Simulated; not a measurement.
# GaAs− (sextet): one geometry, many settings

Aim: run GaAs− (sextet) at one geometry under a spread of methods and options, and see what each costs and gives.

The runs use an electronic-structure code, Gaussian basis; the settings change from run to run.

30 further runs of the same task are left out: 4 for a known fault of the program, 13 that didn't finish, 13 set aside as unsound or not needed.

## Step 1: The system

The geometry is a PBE0/def2-TZVPD stationary point (not a proven minimum) of the parent state, kept for this charge and spin. No spin-orbit coupling is included. The filled d shell of Ga, As may be among the frozen orbitals whatever the setting's name suggests; the logs give the count.

2 atoms, charge -1, spin multiplicity 6.

Atoms are counted from 1 here; the program's logs count them from 0.

Bond lengths: Ga1–As2 2.464 Å.

## Step 2: BCCD on ROHF/aug-cc-pVDZ

in.yaml

```yaml
crystal:
  periodic: [false, false, false]
  atoms:
    - {symbol: Ga, position_ang: [0.000000, 0.000000, 0.000000]}
    - {symbol: As, position_ang: [0.000000, 0.000000, 2.464100]}
basis:
  gaussian: {orbitals: aug-cc-pVDZ}
total_charge: -1
magnetization: {spin_polarized: false, initial_magnetization: 5}
correlation: {method: bccd, electrons: outside_noble_gas}
scf: {lower_state_search: off}
```

On the command line:

```sh
$ dft run in.yaml --threads 1 --pin off --events-out ev --progress --plain --max-ram 2393MiB
```

What it wrote:

```text
Functional definition: HF
  name "HF"
  cite "Fock, Z. Phys. 61, 126 (1930) doi:10.1007/BF01340294"
  parent pbe
  exchange = exact_x
  correlation = 0
these checks for a lower state are left out or cut short: stability, starts, cluster_reference, orbital_swaps, neighbouring_geometries, increment
839 factors; integrals over basis functions are off by at most 5.7e-4 eV
mean field evaluation 1: about -113119.6166 eV, gradient 2.0e1 eV
mean field evaluation 2: about -113119.6240 eV, gradient 2.0e1 eV
mean field evaluation 4: about -113125.2635 eV, gradient 5.1e0 eV
mean field evaluation 8: about -113125.9580 eV, gradient 2.9e-1 eV
mean field evaluation 16: about -113125.9683 eV, gradient 6.2e-3 eV
mean field evaluation 32: about -113125.9683 eV, gradient 5.1e-6 eV
mean field -113125.96832682 eV, -4157.3026564752 hartree, gradient 5.1e-6 eV, S^2 8.750000; 0 other end points of the search recorded, 0 dependent functions left out
28 core orbitals not correlated: weight in the atoms' cores, before any rotation towards them, 0.998 or more for the frozen orbitals, at most 0.002 for the correlated occupied ones
reference -113125.96832682 eV, -4157.3026564752 hartree; 7, 2 occupied and 37, 42 virtual orbitals, 839 factors
second order -2.95054463 eV of doubles, -0.10004325 eV of singles
cycle   1  -3.54933641 eV  change   -5.0e-1 eV  update   8.0e-2
cycle   2  -3.73496813 eV  change   -1.9e-1 eV  update   3.8e-2
cycle   3  -3.75093035 eV  change   -1.6e-2 eV  update   1.9e-2
cycle   4  -3.74472007 eV  change    6.2e-3 eV  update   1.0e-2
cycle   5  -3.74406389 eV  change    6.6e-4 eV  update   5.9e-3
cycle   6  -3.74428252 eV  change   -2.2e-4 eV  update   3.7e-3
cycle   7  -3.74513936 eV  change   -8.6e-4 eV  update   2.3e-3
cycle   8  -3.74575346 eV  change   -6.1e-4 eV  update   1.3e-3
cycle   9  -3.74530752 eV  change    4.5e-4 eV  update   5.6e-4
cycle  10  -3.74536004 eV  change   -5.3e-5 eV  update   2.6e-4
cycle  11  -3.74533771 eV  change    2.2e-5 eV  update   1.1e-4
cycle  12  -3.74531439 eV  change    2.3e-5 eV  update   4.5e-5
cycle  13  -3.74528608 eV  change    2.8e-5 eV  update   2.2e-5
cycle  14  -3.74528060 eV  change    5.5e-6 eV  update   8.9e-6
Total energy: -113129.71360742 eV, -4157.4402929988 hartree
Checks for a lower state left out: stability, starts, cluster_reference, orbital_swaps, neighbouring_geometries, increment
```

It took 3.5 s on 1 thread of Arm Neoverse V1, shared host.

From the report: correlation -3.7453 eV; largest double amplitude 0.05.

## Step 3: MP2 on ROHF/aug-cc-pVDZ

in.yaml: that of step 2 with these lines changed.

```diff
@@ -9,3 +9,2 @@
 magnetization: {spin_polarized: false, initial_magnetization: 5}
-correlation: {method: bccd, electrons: outside_noble_gas}
-scf: {lower_state_search: off}
+correlation: {method: mp2, electrons: outside_noble_gas}
```

The command is unchanged.

What it wrote:

```text
Functional definition: HF
  name "HF"
  cite "Fock, Z. Phys. 61, 126 (1930) doi:10.1007/BF01340294"
  parent pbe
  exchange = exact_x
  correlation = 0
839 factors; integrals over basis functions are off by at most 5.7e-4 eV
mean field evaluation 1: about -113119.6166 eV, gradient 2.0e1 eV
mean field evaluation 2: about -113119.6240 eV, gradient 2.0e1 eV
mean field evaluation 4: about -113125.2635 eV, gradient 5.1e0 eV
mean field evaluation 8: about -113125.9580 eV, gradient 2.9e-1 eV
mean field evaluation 16: about -113125.9683 eV, gradient 6.2e-3 eV
mean field evaluation 32: about -113126.0158 eV, gradient 4.9e-1 eV
mean field evaluation 64: about -113126.7937 eV, gradient 1.6e0 eV
mean field evaluation 96: about -113123.6897 eV, gradient 4.9e0 eV
mean field evaluation 128: about -113126.8784 eV, gradient 7.2e-1 eV
mean field -113126.92635107 eV, -4157.3378632172 hartree, gradient 2.4e-6 eV, S^2 8.750000; 9 other end points of the search recorded, 0 dependent functions left out
mean field evaluation 160: about -113127.0907 eV, gradient 1.2e-2 eV
mean field evaluation 192: about -113124.7777 eV, gradient 5.8e0 eV
28 core orbitals not correlated: weight in the atoms' cores, before any rotation towards them, 0.998 or more for the frozen orbitals, at most 0.001 for the correlated occupied ones
reference -113126.92635107 eV, -4157.3378632172 hartree; 7, 2 occupied and 37, 42 virtual orbitals, 839 factors
second order -2.90204341 eV of doubles, -0.07637380 eV of singles
Total energy: -113129.90476828 eV, -4157.4473180308 hartree
```

Run time: 20 s. Hardware: 1 thread of Arm Neoverse V1, shared host.

## Step 4: HF/aug-cc-pVDZ

in.yaml

```yaml
crystal:
  periodic: [false, false, false]
  atoms:
    - {symbol: Ga, position_ang: [0.000000, 0.000000, 0.000000]}
    - {symbol: As, position_ang: [0.000000, 0.000000, 2.464100]}
basis:
  gaussian: {orbitals: aug-cc-pVDZ}
total_charge: -1
magnetization: {spin_polarized: true, initial_magnetization: 5}
hamiltonian: {xc: hf}
accuracy: high
scf: {lower_state_search: full}
output: {orbitals: {seedname: orbitals}}
```

Same command.

What it wrote:

```text
Functional definition: HF
  name "HF"
  cite "Fock, Z. Phys. 61, 126 (1930) doi:10.1007/BF01340294"
  parent pbe
  exchange = exact_x
  correlation = 0
1283 factors; integrals over basis functions are off by at most 4.5e-9 eV
mean field evaluation 1: about -113123.9751 eV, gradient 1.2e1 eV
mean field evaluation 2: about -113124.1971 eV, gradient 1.2e1 eV
mean field evaluation 4: about -113126.5769 eV, gradient 2.2e0 eV
mean field evaluation 8: about -113127.0496 eV, gradient 6.1e-1 eV
mean field evaluation 16: about -113127.0907 eV, gradient 2.0e-8 eV
mean field evaluation 32: about -113123.9509 eV, gradient 6.9e0 eV
mean field evaluation 64: about -113123.5281 eV, gradient 1.2e1 eV
mean field evaluation 96: about -113126.1367 eV, gradient 4.9e-1 eV
mean field evaluation 128: about -113115.3554 eV, gradient 1.7e1 eV
mean field evaluation 160: about -113126.8631 eV, gradient 2.5e0 eV
mean field evaluation 192: about -113114.6661 eV, gradient 1.1e1 eV
mean field evaluation 224: about -113124.1488 eV, gradient 4.4e-2 eV
mean field evaluation 256: about -113126.9428 eV, gradient 5.0e-1 eV
mean field evaluation 288: about -113127.0907 eV, gradient 1.0e-8 eV
mean field -113127.09073823 eV, -4157.3439043338 hartree, gradient 3.7e-8 eV, S^2 8.770434; 9 other end points of the search recorded, 0 dependent functions left out
reference -113127.09073823 eV, -4157.3439043338 hartree; 35, 30 occupied and 37, 42 virtual orbitals, 1283 factors
Total energy: -113127.09073823 eV, -4157.3439043338 hartree
```

Wall time 18 s (1 thread of Arm Neoverse V1, shared host); peak memory 0.37 GiB.

From the report: ⟨S²⟩ of the determinant 8.770 (pure sextet: 8.75).

## Step 5: BCCD on ROHF/aug-cc-pVDZ

in.yaml

```yaml
crystal:
  periodic: [false, false, false]
  atoms:
    - {symbol: Ga, position_ang: [0.000000, 0.000000, 0.000000]}
    - {symbol: As, position_ang: [0.000000, 0.000000, 2.464100]}
basis:
  gaussian: {orbitals: aug-cc-pVDZ}
total_charge: -1
magnetization: {spin_polarized: false, initial_magnetization: 5}
correlation: {method: bccd, electrons: outside_noble_gas, diis_vectors: 4}
output: {forces: true}
```

Same command.

What it wrote:

```text
Functional definition: HF
  name "HF"
  cite "Fock, Z. Phys. 61, 126 (1930) doi:10.1007/BF01340294"
  parent pbe
  exchange = exact_x
  correlation = 0
839 factors; integrals over basis functions are off by at most 5.7e-4 eV
mean field evaluation 1: about -113119.6166 eV, gradient 2.0e1 eV
mean field evaluation 2: about -113119.6240 eV, gradient 2.0e1 eV
mean field evaluation 4: about -113125.2635 eV, gradient 5.1e0 eV
mean field evaluation 8: about -113125.9580 eV, gradient 2.9e-1 eV
mean field evaluation 16: about -113125.9683 eV, gradient 6.2e-3 eV
mean field evaluation 32: about -113126.0158 eV, gradient 4.9e-1 eV
mean field evaluation 64: about -113126.9264 eV, gradient 7.5e-6 eV
mean field evaluation 96: about -113125.9683 eV, gradient 1.6e-2 eV
mean field evaluation 128: about -113123.1708 eV, gradient 5.5e0 eV
mean field evaluation 160: about -113125.9683 eV, gradient 1.3e-2 eV
mean field evaluation 192: about -113125.5505 eV, gradient 4.5e-2 eV
mean field evaluation 224: about -113125.5404 eV, gradient 5.0e-2 eV
mean field evaluation 256: about -113125.3603 eV, gradient 9.0e-3 eV
mean field evaluation 288: about -113124.5418 eV, gradient 1.7e-4 eV
mean field evaluation 320: about -113124.4891 eV, gradient 4.2e-4 eV
mean field evaluation 352: about -113124.0656 eV, gradient 9.5e-1 eV
mean field evaluation 384: about -113122.8842 eV, gradient 1.5e-1 eV
mean field evaluation 416: about -113123.0020 eV, gradient 1.4e0 eV
mean field evaluation 448: about -113125.5493 eV, gradient 3.9e-4 eV
mean field evaluation 480: about -113126.9206 eV, gradient 6.4e-2 eV
mean field evaluation 512: about -113125.9683 eV, gradient 8.8e-4 eV
mean field evaluation 544: about -113125.5405 eV, gradient 2.3e-4 eV
mean field evaluation 576: about -113124.3846 eV, gradient 2.7e0 eV
mean field evaluation 608: about -113124.3735 eV, gradient 2.5e0 eV
mean field evaluation 640: about -113124.4404 eV, gradient 1.7e0 eV
mean field evaluation 672: about -113125.5493 eV, gradient 3.9e-4 eV
mean field -113126.92635107 eV, -4157.3378632172 hartree, gradient 2.4e-6 eV, S^2 8.750000; 17 other end points of the search recorded, 0 dependent functions left out
mean field evaluation 704: about -113127.0859 eV, gradient 5.2e-1 eV
mean field evaluation 736: about -113127.0659 eV, gradient 9.5e-1 eV
determinant -113126.92635107 eV, -4157.3378632172 hartree, with singles and doubles -113130.59264896 eV, -4157.4725971792 hartree
determinant -113125.96832682 eV, -4157.3026564752 hartree, with singles and doubles -113129.71240540 eV, -4157.4402488252 hartree
determinant -113125.54932564 eV, -4157.2872584659 hartree, with singles and doubles -113129.11589864 eV, -4157.4183276062 hartree
determinant -113125.54047936 eV, -4157.2869333711 hartree, with singles and doubles -113129.22574706 eV, -4157.4223644612 hartree
determinant -113125.36026007 eV, -4157.2803104343 hartree, with singles and doubles -113129.02640608 eV, -4157.4150388153 hartree
determinant -113124.54179682 eV, -4157.2502324647 hartree, with singles and doubles -113128.26650734 eV, -4157.3871130516 hartree
determinant -113124.48912750 eV, -4157.2482969028 hartree, with singles and doubles -113127.88985560 eV, -4157.3732713556 hartree
determinant -113124.02877538 eV, -4157.2313792746 hartree, with singles and doubles -113127.71946346 eV, -4157.3670095599 hartree
determinant -113123.98880820 eV, -4157.2299105078 hartree, with singles and doubles -113127.78906966 eV, -4157.3695675405 hartree
determinant -113123.98309397 eV, -4157.2297005138 hartree, with singles and doubles -113127.67836094 eV, -4157.3654990702 hartree
28 core orbitals not correlated: weight in the atoms' cores, before any rotation towards them, 0.998 or more for the frozen orbitals, at most 0.001 for the correlated occupied ones
reference -113126.92635107 eV, -4157.3378632172 hartree; 7, 2 occupied and 37, 42 virtual orbitals, 839 factors
second order -2.90204341 eV of doubles, -0.07637380 eV of singles
cycle   1  -3.67459767 eV  change   -8.3e-3 eV  update   1.3e-2
cycle   2  -3.67115913 eV  change    3.4e-3 eV  update   5.2e-3
cycle   3  -3.66988222 eV  change    1.3e-3 eV  update   3.5e-3
cycle   4  -3.67078341 eV  change   -9.0e-4 eV  update   1.8e-3
cycle   5  -3.67145791 eV  change   -6.7e-4 eV  update   7.0e-4
cycle   6  -3.67147544 eV  change   -1.8e-5 eV  update   2.5e-4
cycle   7  -3.67150561 eV  change   -3.0e-5 eV  update   8.8e-5
cycle   8  -3.67149630 eV  change    9.3e-6 eV  update   3.1e-5
cycle   9  -3.67149946 eV  change   -3.2e-6 eV  update   1.2e-5
cycle  10  -3.67150008 eV  change   -6.2e-7 eV  update   5.5e-6
cycle  11  -3.67150036 eV  change   -2.8e-7 eV  update   2.5e-6
cycle  12  -3.67150049 eV  change   -1.3e-7 eV  update   1.0e-6
cycle  13  -3.67150037 eV  change    1.2e-7 eV  update   4.2e-7
the calculation of the forces begins
Total energy: -113130.59785145 eV, -4157.4727883672 hartree
Atom 0 at     0.000000     0.000000     0.000000 Å, force    -0.000000    -0.000000    -1.852151 eV/Å
Atom 1 at     0.000000     0.000000     2.464100 Å, force    -0.000000     0.000000     1.852151 eV/Å
Dipole moment:     0.000000     0.000000     1.198013 e Å
```

Run time: 55 s. Hardware: 1 thread of Arm Neoverse V1, shared host; peak memory 0.3 GiB.

From the report: correlation -3.6715 eV; largest double amplitude 0.05.

## Step 6: MRCISD+Q(relaxed)(9,8)/cc-pVDZ

in.yaml

```yaml
crystal:
  periodic: [false, false, false]
  atoms:
    - {symbol: Ga, position_ang: [0.000000, 0.000000, 0.000000]}
    - {symbol: As, position_ang: [0.000000, 0.000000, 2.464100]}
basis:
  gaussian: {orbitals: cc-pVDZ}
total_charge: -1
magnetization: {spin_polarized: false, initial_magnetization: 5}
correlation: {method: fic_mrcisd_q_relaxed, electrons: outside_noble_gas, active_space: {window: {electrons: 9, orbitals: 8}, states: [{multiplicity: 6, weights: [0.5, 1, 1, 1]}]}}
```

Same command.

What it wrote:

```text
Functional definition: HF
  name "HF"
  cite "Fock, Z. Phys. 61, 126 (1930) doi:10.1007/BF01340294"
  parent pbe
  exchange = exact_x
  correlation = 0
1050 factors; integrals over basis functions are off by at most 1.3e-7 eV
mean field evaluation 1: about -113124.0454 eV, gradient 1.5e1 eV
mean field evaluation 2: about -113124.1110 eV, gradient 1.5e1 eV
mean field evaluation 4: about -113126.4537 eV, gradient 1.7e0 eV
mean field evaluation 8: about -113126.5694 eV, gradient 6.4e-1 eV
mean field evaluation 16: about -113126.6015 eV, gradient 1.9e-5 eV
mean field -113126.60151399 eV, -4157.3259256747 hartree, gradient 2.3e-6 eV, S^2 8.750000; 1 other end points of the search recorded, 0 dependent functions left out
reference -113126.60151399 eV, -4157.3259256747 hartree; 35, 30 occupied and 19, 24 virtual orbitals, 1050 factors
state -113126.75789998 eV, -4157.3316727537 hartree
state -113124.45376357 eV, -4157.2469973023 hartree
state -113124.44680283 eV, -4157.2467415000 hartree
state -113124.06534916 eV, -4157.2327233363 hartree
contracted CI cycle   1: correlation 0.00000000 eV, 0.0000000000 hartree, residual 1.12e1 eV
contracted CI cycle   2: correlation -2.99303794 eV, -0.1099921155 hartree, residual 2.06e0 eV
contracted CI cycle   3: correlation -3.10865938 eV, -0.1142411250 hartree, residual 7.62e-1 eV
contracted CI cycle   4: correlation -3.12284990 eV, -0.1147626170 hartree, residual 2.86e-1 eV
contracted CI cycle   5: correlation -3.12602914 eV, -0.1148794521 hartree, residual 1.50e-1 eV
contracted CI cycle   6: correlation -3.12691584 eV, -0.1149120375 hartree, residual 7.05e-2 eV
contracted CI cycle   7: correlation -3.12705303 eV, -0.1149170794 hartree, residual 2.61e-2 eV
contracted CI cycle   8: correlation -3.12706999 eV, -0.1149177025 hartree, residual 7.74e-3 eV
contracted CI cycle   9: correlation -3.12707173 eV, -0.1149177666 hartree, residual 2.39e-3 eV
contracted CI cycle  10: correlation -3.12707188 eV, -0.1149177721 hartree, residual 6.79e-4 eV
state -113126.75789998 eV, -4157.3316727537 hartree; corrected -113130.16051344 eV, -4157.4567164921 hartree
contracted CI cycle   1: correlation 0.00000000 eV, 0.0000000000 hartree, residual 1.12e1 eV
contracted CI cycle   2: correlation -3.05977992 eV, -0.1124448382 hartree, residual 1.99e0 eV
contracted CI cycle   3: correlation -3.16939164 eV, -0.1164729944 hartree, residual 6.01e-1 eV
contracted CI cycle   4: correlation -3.17846885 eV, -0.1168065758 hartree, residual 2.00e-1 eV
contracted CI cycle   5: correlation -3.18070342 eV, -0.1168886948 hartree, residual 1.49e-1 eV
contracted CI cycle   6: correlation -3.18164554 eV, -0.1169233172 hartree, residual 8.33e-2 eV
contracted CI cycle   7: correlation -3.18193555 eV, -0.1169339748 hartree, residual 4.53e-2 eV
contracted CI cycle   8: correlation -3.18201253 eV, -0.1169368037 hartree, residual 2.29e-2 eV
contracted CI cycle   9: correlation -3.18203094 eV, -0.1169374801 hartree, residual 1.06e-2 eV
contracted CI cycle  10: correlation -3.18203455 eV, -0.1169376128 hartree, residual 4.31e-3 eV
contracted CI cycle  11: correlation -3.18203511 eV, -0.1169376333 hartree, residual 1.53e-3 eV
contracted CI cycle  12: correlation -3.18203517 eV, -0.1169376358 hartree, residual 5.79e-4 eV
state -113124.45376357 eV, -4157.2469973023 hartree; corrected -113127.92369400 eV, -4157.3745148938 hartree
contracted CI cycle   1: correlation 0.00000000 eV, 0.0000000000 hartree, residual 1.12e1 eV
contracted CI cycle   2: correlation -3.06497651 eV, -0.1126358091 hartree, residual 2.00e0 eV
contracted CI cycle   3: correlation -3.17542597 eV, -0.1166947519 hartree, residual 6.07e-1 eV
contracted CI cycle   4: correlation -3.18467594 eV, -0.1170346821 hartree, residual 2.05e-1 eV
contracted CI cycle   5: correlation -3.18694150 eV, -0.1171179401 hartree, residual 1.49e-1 eV
contracted CI cycle   6: correlation -3.18787519 eV, -0.1171522524 hartree, residual 8.18e-2 eV
contracted CI cycle   7: correlation -3.18816142 eV, -0.1171627713 hartree, residual 4.60e-2 eV
contracted CI cycle   8: correlation -3.18823890 eV, -0.1171656184 hartree, residual 2.31e-2 eV
contracted CI cycle   9: correlation -3.18825778 eV, -0.1171663125 hartree, residual 1.10e-2 eV
contracted CI cycle  10: correlation -3.18826167 eV, -0.1171664552 hartree, residual 4.49e-3 eV
contracted CI cycle  11: correlation -3.18826228 eV, -0.1171664776 hartree, residual 1.63e-3 eV
contracted CI cycle  12: correlation -3.18826235 eV, -0.1171664804 hartree, residual 6.11e-4 eV
state -113124.44680283 eV, -4157.2467415000 hartree; corrected -113127.92432887 eV, -4157.3745382247 hartree
contracted CI cycle   1: correlation 0.00000000 eV, 0.0000000000 hartree, residual 1.10e1 eV
contracted CI cycle   2: correlation -2.89251605 eV, -0.1062980041 hartree, residual 2.05e0 eV
contracted CI cycle   3: correlation -3.00908377 eV, -0.1105817889 hartree, residual 7.07e-1 eV
contracted CI cycle   4: correlation -3.02153763 eV, -0.1110394598 hartree, residual 2.35e-1 eV
contracted CI cycle   5: correlation -3.02727626 eV, -0.1112503507 hartree, residual 3.47e-1 eV
contracted CI cycle   6: correlation -3.03814715 eV, -0.1116498484 hartree, residual 4.47e-1 eV
contracted CI cycle   7: correlation -3.05239462 eV, -0.1121734332 hartree, residual 3.96e-1 eV
contracted CI cycle   8: correlation -3.05814716 eV, -0.1123848351 hartree, residual 1.91e-1 eV
contracted CI cycle   9: correlation -3.05956664 eV, -0.1124370003 hartree, residual 9.34e-2 eV
contracted CI cycle  10: correlation -3.05987101 eV, -0.1124481857 hartree, residual 3.72e-2 eV
contracted CI cycle  11: correlation -3.05991459 eV, -0.1124497872 hartree, residual 1.27e-2 eV
contracted CI cycle  12: correlation -3.05991972 eV, -0.1124499755 hartree, residual 5.34e-3 eV
contracted CI cycle  13: correlation -3.05992058 eV, -0.1124500073 hartree, residual 2.27e-3 eV
contracted CI cycle  14: correlation -3.05992094 eV, -0.1124500204 hartree, residual 2.61e-3 eV
contracted CI cycle  15: correlation -3.05992144 eV, -0.1124500387 hartree, residual 2.75e-3 eV
contracted CI cycle  16: correlation -3.05992200 eV, -0.1124500592 hartree, residual 2.68e-3 eV
contracted CI cycle  17: correlation -3.05992226 eV, -0.1124500688 hartree, residual 1.17e-3 eV
contracted CI cycle  18: correlation -3.05992230 eV, -0.1124500705 hartree, residual 4.92e-4 eV
state -113124.06534916 eV, -4157.2327233363 hartree; corrected -113127.39126972 eV, -4157.3549486623 hartree
Total energy: -113128.09129980 eV, -4157.3806742934 hartree
```

It took 10 s on 1 thread of Arm Neoverse V1, shared host.

From the report: 64 determinants; active occupations (of the averaged states) 1.99, 1.64, 1.28, 1.05, 1.00, 0.77, 0.72, 0.53.

(Part 1 of 2 ends here.)
